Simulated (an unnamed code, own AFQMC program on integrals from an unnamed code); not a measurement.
**SiGeH₄ (singlet): quantum Monte Carlo beside coupled cluster at distance Si1–Ge2 = 2.430 Å, 6-31G**

Aim: compute SiGeH₄ (singlet) with auxiliary-field quantum Monte Carlo on the same integrals as coupled cluster, and set the energies side by side.

The runs use the unnamed code, Gaussian basis, and an in-house AFQMC program on its integrals; all values are calculated; 6-31G, frozen cores.

Plan: PBE (unrestricted); r2SCAN (unrestricted); PBE0 (unrestricted); B3LYP (unrestricted); wB97M-V (unrestricted); B2PLYP (unrestricted); CCSD(T) on RHF; CCSDT(Q) on RHF; Phaseless AFQMC, CISD trial on RHF; Phaseless AFQMC, single-determinant trial on RHF; Free-projection AFQMC, CISD trial on RHF; Phaseless AFQMC, CISD trial on RHF; Phaseless AFQMC, CISD trial on RHF; UHF; CCSD(T) on UHF; CCSDT(Q) on UHF; Phaseless AFQMC, CISD trial on UHF; Phaseless AFQMC, single-determinant trial on UHF; Free-projection AFQMC, CISD trial on UHF; Phaseless AFQMC, CISD trial on UHF; Phaseless AFQMC, CISD trial on UHF.

3 further runs of the same task are left out: 3 that didn't finish.

### 1 What is computed

The geometry derives from a PBE0/def2-TZVP stationary point (not a proven minimum). One bond is set to the value named and the two fragments are kept rigid. No spin-orbit coupling is included. The filled d shell of Ge may be among the frozen orbitals whatever the setting's name suggests; the logs give the count.

6 atoms, charge 0, spin multiplicity 1.

Atoms are counted from 1 here; the program's logs count them from 0.

Bond lengths: Si1–Ge2 2.430 Å, Si1–H3 1.526 Å, Ge2–H4 1.541 Å, Ge2–H5 1.545 Å, Ge2–H6 1.544 Å. Angles: Ge2–Si1–H3 88.8°, Si1–Ge2–H4 114.3°, Si1–Ge2–H5 109.5°, Si1–Ge2–H6 110.7°, H4–Ge2–H5 107.4°, H4–Ge2–H6 107.5°, H5–Ge2–H6 107.0°.

Coordinates:

```xyz
6
charge 0, multiplicity 1
Si   -0.0007   -0.0931    1.7691
Ge   -0.0001    0.0132   -0.6582
H     0.0020    1.4326    1.8041
H    -0.0315   -1.3611   -1.3540
H     1.2699    0.7478   -1.1427
H    -1.2124    0.8215   -1.1701
```

### 2 PBE (unrestricted)

The input, in.yaml:

```yaml
crystal:
  periodic: [false, false, false]
  atoms:
    - {symbol: Si, position_ang: [-0.000654, -0.093078, 1.769086]}
    - {symbol: Ge, position_ang: [-0.000135, 0.013219, -0.658153]}
    - {symbol: H, position_ang: [0.002033, 1.432640, 1.804104]}
    - {symbol: H, position_ang: [-0.031486, -1.361054, -1.353967]}
    - {symbol: H, position_ang: [1.269853, 0.747832, -1.142672]}
    - {symbol: H, position_ang: [-1.212415, 0.821483, -1.170072]}
basis:
  gaussian: {orbitals: 6-31G}
magnetization: {spin_polarized: true, initial_magnetization: 0}
hamiltonian: {xc: {name: PBE}}
output: {orbitals: {seedname: orbitals}}
```

Launch:

```bash
> dft run in.yaml --threads 1 --pin off --events-out ev --progress --plain --max-ram 1382MiB
```

Standard output, cut to the lines that bear on the results:

```text
Functional definition: PBE
  name "PBE"
  cite "Perdew, Burke & Ernzerhof, Phys. Rev. Lett. 77, 3865 (1996) doi:10.1103/PhysRevLett.77.3865"
  parent pbe
[...]
518 factors; integrals over basis functions are off by at most 4.3e-4 eV
[...]
mean field -64435.12129774 eV, -2367.9470319980 hartree, gradient 2.2e-6 eV, S^2 0.000000; 1 other end points of the search recorded, 0 dependent functions left out
reference -64435.12133589 eV, -2367.9470333999 hartree; 25, 25 occupied and 25, 25 virtual orbitals, 518 factors
Total energy: -64435.12133589 eV, -2367.9470333999 hartree
```

Run time: 2 s. Hardware: 1 thread of Intel Xeon Platinum 8375C at 2.90GHz (Ice Lake), shared host.

From the report: ⟨S²⟩ of the determinant 0.000 (pure singlet: 0.00).

### 3 r2SCAN (unrestricted)

Changes to in.yaml since step 2:

```diff
@@ -12,3 +12,2 @@
 magnetization: {spin_polarized: true, initial_magnetization: 0}
-hamiltonian: {xc: {name: PBE}}
-output: {orbitals: {seedname: orbitals}}
+hamiltonian: {xc: {name: r2SCAN}}
```

The command is unchanged.

Standard output, cut to the lines that bear on the results:

```text
Functional definition: r2SCAN
  name "r2SCAN"
  cite "Furness, Kaplan, Ning, Perdew & Sun, J. Phys. Chem. Lett. 11, 8208 (2020) doi:10.1021/acs.jpclett.0c02405"
  cite "Furness, Kaplan, Ning, Perdew & Sun, J. Phys. Chem. Lett. 11, 9248 (2020) doi:10.1021/acs.jpclett.0c03077"
  parent r2scan
[...]
518 factors; integrals over basis functions are off by at most 4.3e-4 eV
[...]
mean field -64446.66861284 eV, -2368.3713880009 hartree, gradient 2.5e-5 eV, S^2 0.225095; 5 other end points of the search recorded, 0 dependent functions left out
reference -64446.66862672 eV, -2368.3713885110 hartree; 25, 25 occupied and 25, 25 virtual orbitals, 518 factors
Total energy: -64446.66862672 eV, -2368.3713885110 hartree
```

Run time: 7 s. Hardware: 1 thread of Intel Xeon Platinum 8375C at 2.90GHz (Ice Lake), shared host.

From the report: ⟨S²⟩ of the determinant 0.225 (pure singlet: 0.00).

### 4 PBE0 (unrestricted)

Changes to in.yaml since step 3:

```diff
@@ -12,2 +12,3 @@
 magnetization: {spin_polarized: true, initial_magnetization: 0}
-hamiltonian: {xc: {name: r2SCAN}}
+hamiltonian: {xc: {name: PBE0}}
+output: {orbitals: {seedname: orbitals}}
```

The command is unchanged.

Standard output, cut to the lines that bear on the results:

```text
Functional definition: PBE0
  name "PBE0"
  cite "Adamo & Barone, J. Chem. Phys. 110, 6158 (1999) doi:10.1063/1.478522"
  cite "Perdew, Burke & Ernzerhof, Phys. Rev. Lett. 77, 3865 (1996) doi:10.1103/PhysRevLett.77.3865"
  parent pbe
[...]
518 factors; integrals over basis functions are off by at most 4.3e-4 eV
[...]
mean field -64437.54178712 eV, -2368.0359833419 hartree, gradient 1.7e-6 eV, S^2 0.046817; 3 other end points of the search recorded, 0 dependent functions left out
reference -64437.54181512 eV, -2368.0359843712 hartree; 25, 25 occupied and 25, 25 virtual orbitals, 518 factors
Total energy: -64437.54181512 eV, -2368.0359843712 hartree
```

Run time: 5 s. Hardware: 1 thread of Intel Xeon Platinum 8375C at 2.90GHz (Ice Lake), shared host.

From the report: ⟨S²⟩ of the determinant 0.047 (pure singlet: 0.00).

### 5 B3LYP (unrestricted)

Changes to in.yaml since step 4:

```diff
@@ -12,3 +12,2 @@
 magnetization: {spin_polarized: true, initial_magnetization: 0}
-hamiltonian: {xc: {name: PBE0}}
-output: {orbitals: {seedname: orbitals}}
+hamiltonian: {xc: {name: B3LYP}}
```

The command is unchanged.

Standard output, cut to the lines that bear on the results:

```text
Functional definition: B3LYP
  name "B3LYP"
  cite "Stephens, Devlin, Chabalowski & Frisch, J. Phys. Chem. 98, 11623 (1994) doi:10.1021/j100096a001"
  cite "Becke, Phys. Rev. A 38, 3098 (1988) doi:10.1103/PhysRevA.38.3098"
  cite "Lee, Yang & Parr, Phys. Rev. B 37, 785 (1988) doi:10.1103/PhysRevB.37.785"
  cite "Vosko, Wilk & Nusair, Can. J. Phys. 58, 1200 (1980) doi:10.1139/p80-159"
[...]
518 factors; integrals over basis functions are off by at most 4.3e-4 eV
[...]
mean field -64450.06565044 eV, -2368.4962268300 hartree, gradient 7.7e-6 eV, S^2 0.000000; 1 other end points of the search recorded, 0 dependent functions left out
reference -64450.06588150 eV, -2368.4962353215 hartree; 25, 25 occupied and 25, 25 virtual orbitals, 518 factors
Total energy: -64450.06588150 eV, -2368.4962353215 hartree
```

Run time: 3 s. Hardware: 1 thread of Intel Xeon Platinum 8375C at 2.90GHz (Ice Lake), shared host.

From the report: ⟨S²⟩ of the determinant 0.000 (pure singlet: 0.00).

### 6 wB97M-V (unrestricted)

Changes to in.yaml since step 5:

```diff
@@ -12,2 +12,3 @@
 magnetization: {spin_polarized: true, initial_magnetization: 0}
-hamiltonian: {xc: {name: B3LYP}}
+hamiltonian: {xc: {name: wB97M-V}}
+output: {orbitals: {seedname: orbitals}}
```

The command is unchanged.

Standard output, cut to the lines that bear on the results:

```text
Functional definition: wB97M-V
  name "wB97M-V"
  cite "Mardirossian & Head-Gordon, J. Chem. Phys. 144, 214110 (2016) doi:10.1063/1.4952647"
  cite "Becke, J. Chem. Phys. 107, 8554 (1997) doi:10.1063/1.475007"
  cite "Vydrov & Van Voorhis, J. Chem. Phys. 133, 244103 (2010) doi:10.1063/1.3521275"
  # Of w^i u^j: cxij and so on, Table III.
[...]
  gx(w, u) = 1 - cx + cx01*u + cx10*w
[...]
518 factors; integrals over basis functions are off by at most 4.3e-4 eV
178 factors; integrals over basis functions are off by at most 3.9e-6 eV
[...]
mean field -64444.00481748 eV, -2368.2734953269 hartree, gradient 3.1e-5 eV, S^2 0.000000; 1 other end points of the search recorded, 0 dependent functions left out
reference -64444.00486256 eV, -2368.2734969836 hartree; 25, 25 occupied and 25, 25 virtual orbitals, 518 factors
Total energy: -64444.00486256 eV, -2368.2734969836 hartree
```

It took 14 s on 1 thread of Intel Xeon Platinum 8375C at 2.90GHz (Ice Lake), shared host; peak memory 0.27 GiB.

From the report: ⟨S²⟩ of the determinant 0.000 (pure singlet: 0.00).

### 7 B2PLYP (unrestricted)

Changes to in.yaml since step 6:

```diff
@@ -12,3 +12,3 @@
 magnetization: {spin_polarized: true, initial_magnetization: 0}
-hamiltonian: {xc: {name: wB97M-V}}
-output: {orbitals: {seedname: orbitals}}
+hamiltonian: {xc: {name: B2PLYP}}
+correlation: {electrons: outside_noble_gas}
```

The command is unchanged.

Standard output, cut to the lines that bear on the results:

```text
Functional definition: B2PLYP
  name "B2PLYP"
  cite "Grimme, J. Chem. Phys. 124, 034108 (2006) doi:10.1063/1.2148954"
  cite "Becke, Phys. Rev. A 38, 3098 (1988) doi:10.1103/PhysRevA.38.3098"
  cite "Lee, Yang & Parr, Phys. Rev. B 37, 785 (1988) doi:10.1103/PhysRevB.37.785"
[...]
518 factors; integrals over basis functions are off by at most 4.3e-4 eV
[...]
mean field -64431.29336952 eV, -2367.8063582307 hartree, gradient 1.7e-6 eV, S^2 0.087835; 3 other end points of the search recorded, 0 dependent functions left out
19 core orbitals not correlated: weight in the atoms' cores, before any rotation towards them, 0.997 or more for the frozen orbitals, at most 0.001 for the correlated occupied ones
reference -64431.29351355 eV, -2367.8063635237 hartree; 6, 6 occupied and 25, 25 virtual orbitals, 518 factors
second order -3.35660562 eV of doubles, -0.00000000 eV of singles
Total energy: -64432.19979707 eV, -2367.8396688287 hartree
```

It took 8.5 s on 1 thread of Intel Xeon Platinum 8375C at 2.90GHz (Ice Lake), shared host.

From the report: ⟨S²⟩ of the determinant 0.088 (pure singlet: 0.00).

### 8 CCSD(T) on RHF

Changes to in.yaml since step 7:

```diff
@@ -11,4 +11,3 @@
   gaussian: {orbitals: 6-31G}
-magnetization: {spin_polarized: true, initial_magnetization: 0}
-hamiltonian: {xc: {name: B2PLYP}}
-correlation: {electrons: outside_noble_gas}
+magnetization: {spin_polarized: false}
+correlation: {method: ccsd_t, electrons: outside_noble_gas, hamiltonian_folder: ham}
```

Launched as before.

Standard output, cut to the lines that bear on the results:

```text
Functional definition: HF
  name "HF"
  cite "Fock, Z. Phys. 61, 126 (1930) doi:10.1007/BF01340294"
  parent pbe
[...]
518 factors; integrals over basis functions are off by at most 4.3e-4 eV
[...]
mean field -64386.34690343 eV, -2366.1546060675 hartree, gradient 4.6e-6 eV, S^2 0.000000; 0 other end points of the search recorded, 0 dependent functions left out; unrestricted orbitals would lower it
[...]
reference -64386.34690343 eV, -2366.1546060675 hartree; 6, 6 occupied and 25, 25 virtual orbitals, 518 factors
second order -2.61167733 eV of doubles, -0.00000000 eV of singles
cycle   1  -3.24079744 eV  change   -6.3e-1 eV  update   7.6e-2
[...]
cycle  10  -3.58588284 eV  change   -2.2e-6 eV  update   6.4e-6
perturbative correction -0.06002412 eV, -0.0022058459 hartree
Total energy: -64389.99281039 eV, -2366.2885906773 hartree
```

Run time: 1.4 s. Hardware: 1 thread of Intel Xeon Platinum 8375C at 2.90GHz (Ice Lake), shared host.

From the report: correlation -3.6459 eV; T1 0.012; largest double amplitude 0.09.

This run also writes the integrals to the folder ham.

### 9 CCSDT(Q) on RHF

Changes to in.yaml since step 8:

```diff
@@ -12,2 +12,2 @@
 magnetization: {spin_polarized: false}
-correlation: {method: ccsd_t, electrons: outside_noble_gas, hamiltonian_folder: ham}
+correlation: {method: ccsdt_q, electrons: outside_noble_gas}
```

The command is unchanged.

Standard output, cut to the lines that bear on the results:

```text
Functional definition: HF
  name "HF"
  cite "Fock, Z. Phys. 61, 126 (1930) doi:10.1007/BF01340294"
  parent pbe
[...]
954 factors; integrals over basis functions are off by at most 8.7e-8 eV
[...]
mean field -64386.34737562 eV, -2366.1546234202 hartree, gradient 6.2e-6 eV, S^2 0.000000; 0 other end points of the search recorded, 0 dependent functions left out; unrestricted orbitals would lower it
[...]
reference -64386.34737562 eV, -2366.1546234202 hartree; 6, 6 occupied and 25, 25 virtual orbitals, 954 factors
second order -2.61175774 eV of doubles, -0.00000000 eV of singles
cycle   1  -3.24083601 eV  change   -6.3e-1 eV  update   7.9e-2
[...]
cycle  15  -3.66333907 eV  change   -1.6e-8 eV  update   5.9e-7
perturbative correction -0.00324260 eV, -0.0001191635 hartree
Total energy: -64390.01395729 eV, -2366.2893678114 hartree
```

Run time: 5.5 s. Hardware: 1 thread of Intel Xeon Platinum 8375C at 2.90GHz (Ice Lake), shared host.

From the report: correlation -3.6666 eV; T1 0.013; largest double amplitude 0.10.

### 10 Phaseless AFQMC, CISD trial on RHF

It reads the integrals that the CCSD(T) run on this determinant wrote.

Launch:

```bash
> afqmc ham --method phaseless --trial cisd --walkers 90 --populations 1 --least-time 40 --time-step 0.005 --steps-per-block 50 --equilibration-blocks 28 --max-blocks 300 --target-error 0.00042 --factor-cut 1e-05 --seed 288 --release-times 0.24,0.51,0.99,1.62,2.4 --release-step 0.03 --release-every 4 --taylor-order 6
```

Standard output:

```text
orbitals 31  electrons 6 6  factors 259 of 518
reference energy -2366.15460607 Eh
CCSD correlation -0.13177850 Eh in 10 cycles, weight of the determinant in the CISD state 0.8887
energy of the start -2366.286384 Eh
 block  time / (1/Eh)  mean weight  energy / Eh
     1     0.250  1.0001  -2366.284682
     2     0.500  0.9999  -2366.284573
     3     0.750  0.9991  -2366.285066
     4     1.000  1.0003  -2366.285229
     5     1.250  1.0007  -2366.286428
     6     1.500  0.9989  -2366.286867
     7     1.750  0.9996  -2366.287486
     8     2.000  1.0006  -2366.287798
     9     2.250  1.0008  -2366.287387
    10     2.500  0.9990  -2366.288684
    13     3.250  1.0001  -2366.287721
    17     4.250  1.0009  -2366.288976
    21     5.250  1.0007  -2366.289416
    25     6.250  1.0011  -2366.287094
    29     7.250  1.0002  -2366.288865
    33     8.250  1.0010  -2366.288555
    37     9.250  0.9995  -2366.288515
    41    10.250  1.0022  -2366.294284
    45    11.250  0.9995  -2366.287573
    49    12.250  0.9989  -2366.288270
    53    13.250  1.0010  -2366.286889
    57    14.250  0.9994  -2366.290689
    61    15.250  0.9993  -2366.288456
    65    16.250  0.9993  -2366.291274
    69    17.250  1.0009  -2366.288012
    73    18.250  0.9990  -2366.291162
    77    19.250  0.9997  -2366.291458
    81    20.250  1.0014  -2366.290706
    85    21.250  0.9999  -2366.296789
    89    22.250  0.9999  -2366.289653
    93    23.250  1.0008  -2366.289924
    97    24.250  0.9986  -2366.288023
   101    25.250  1.0012  -2366.289857
   105    26.250  1.0000  -2366.289051
   109    27.250  0.9985  -2366.288904
   113    28.250  1.0003  -2366.288464
   117    29.250  1.0004  -2366.288957
   121    30.250  0.9988  -2366.288994
   125    31.250  0.9987  -2366.290268
   129    32.250  1.0008  -2366.288687
   133    33.250  0.9990  -2366.291426
   137    34.250  1.0015  -2366.289647
   141    35.250  1.0007  -2366.289566
   145    36.250  0.9997  -2366.290741
   149    37.250  1.0001  -2366.290329
   153    38.250  0.9979  -2366.288580
   157    39.250  0.9998  -2366.289994
   161    40.250  1.0003  -2366.289055
   165    41.250  1.0001  -2366.289627
   169    42.250  1.0006  -2366.286625
   173    43.250  1.0016  -2366.288937
   177    44.250  1.0014  -2366.290385
   181    45.250  0.9998  -2366.289537
   185    46.250  0.9999  -2366.289388
blocks merged  error / Eh  count
     1  0.000119  160
     2  0.000145  80
     4  0.000171  40
     8  0.000184  20
    16  0.000211  10
released: time / (1/Eh)  energy / Eh  error  mean overlap
  0.24  -2366.289222  0.000210  1.0048
  0.51  -2366.289224  0.000175  0.9966
  0.99  -2366.289379  0.000182  0.9858
  1.62  -2366.289356  0.000165  0.9901
  2.40  -2366.289287  0.000175  1.0001
energy -2366.289371 +/- 0.000184 Eh
```

Energy -64390.0140 ± 0.0050 eV. Caveats: constraint bias not in the error.

(Continued in part 2 of 3.)
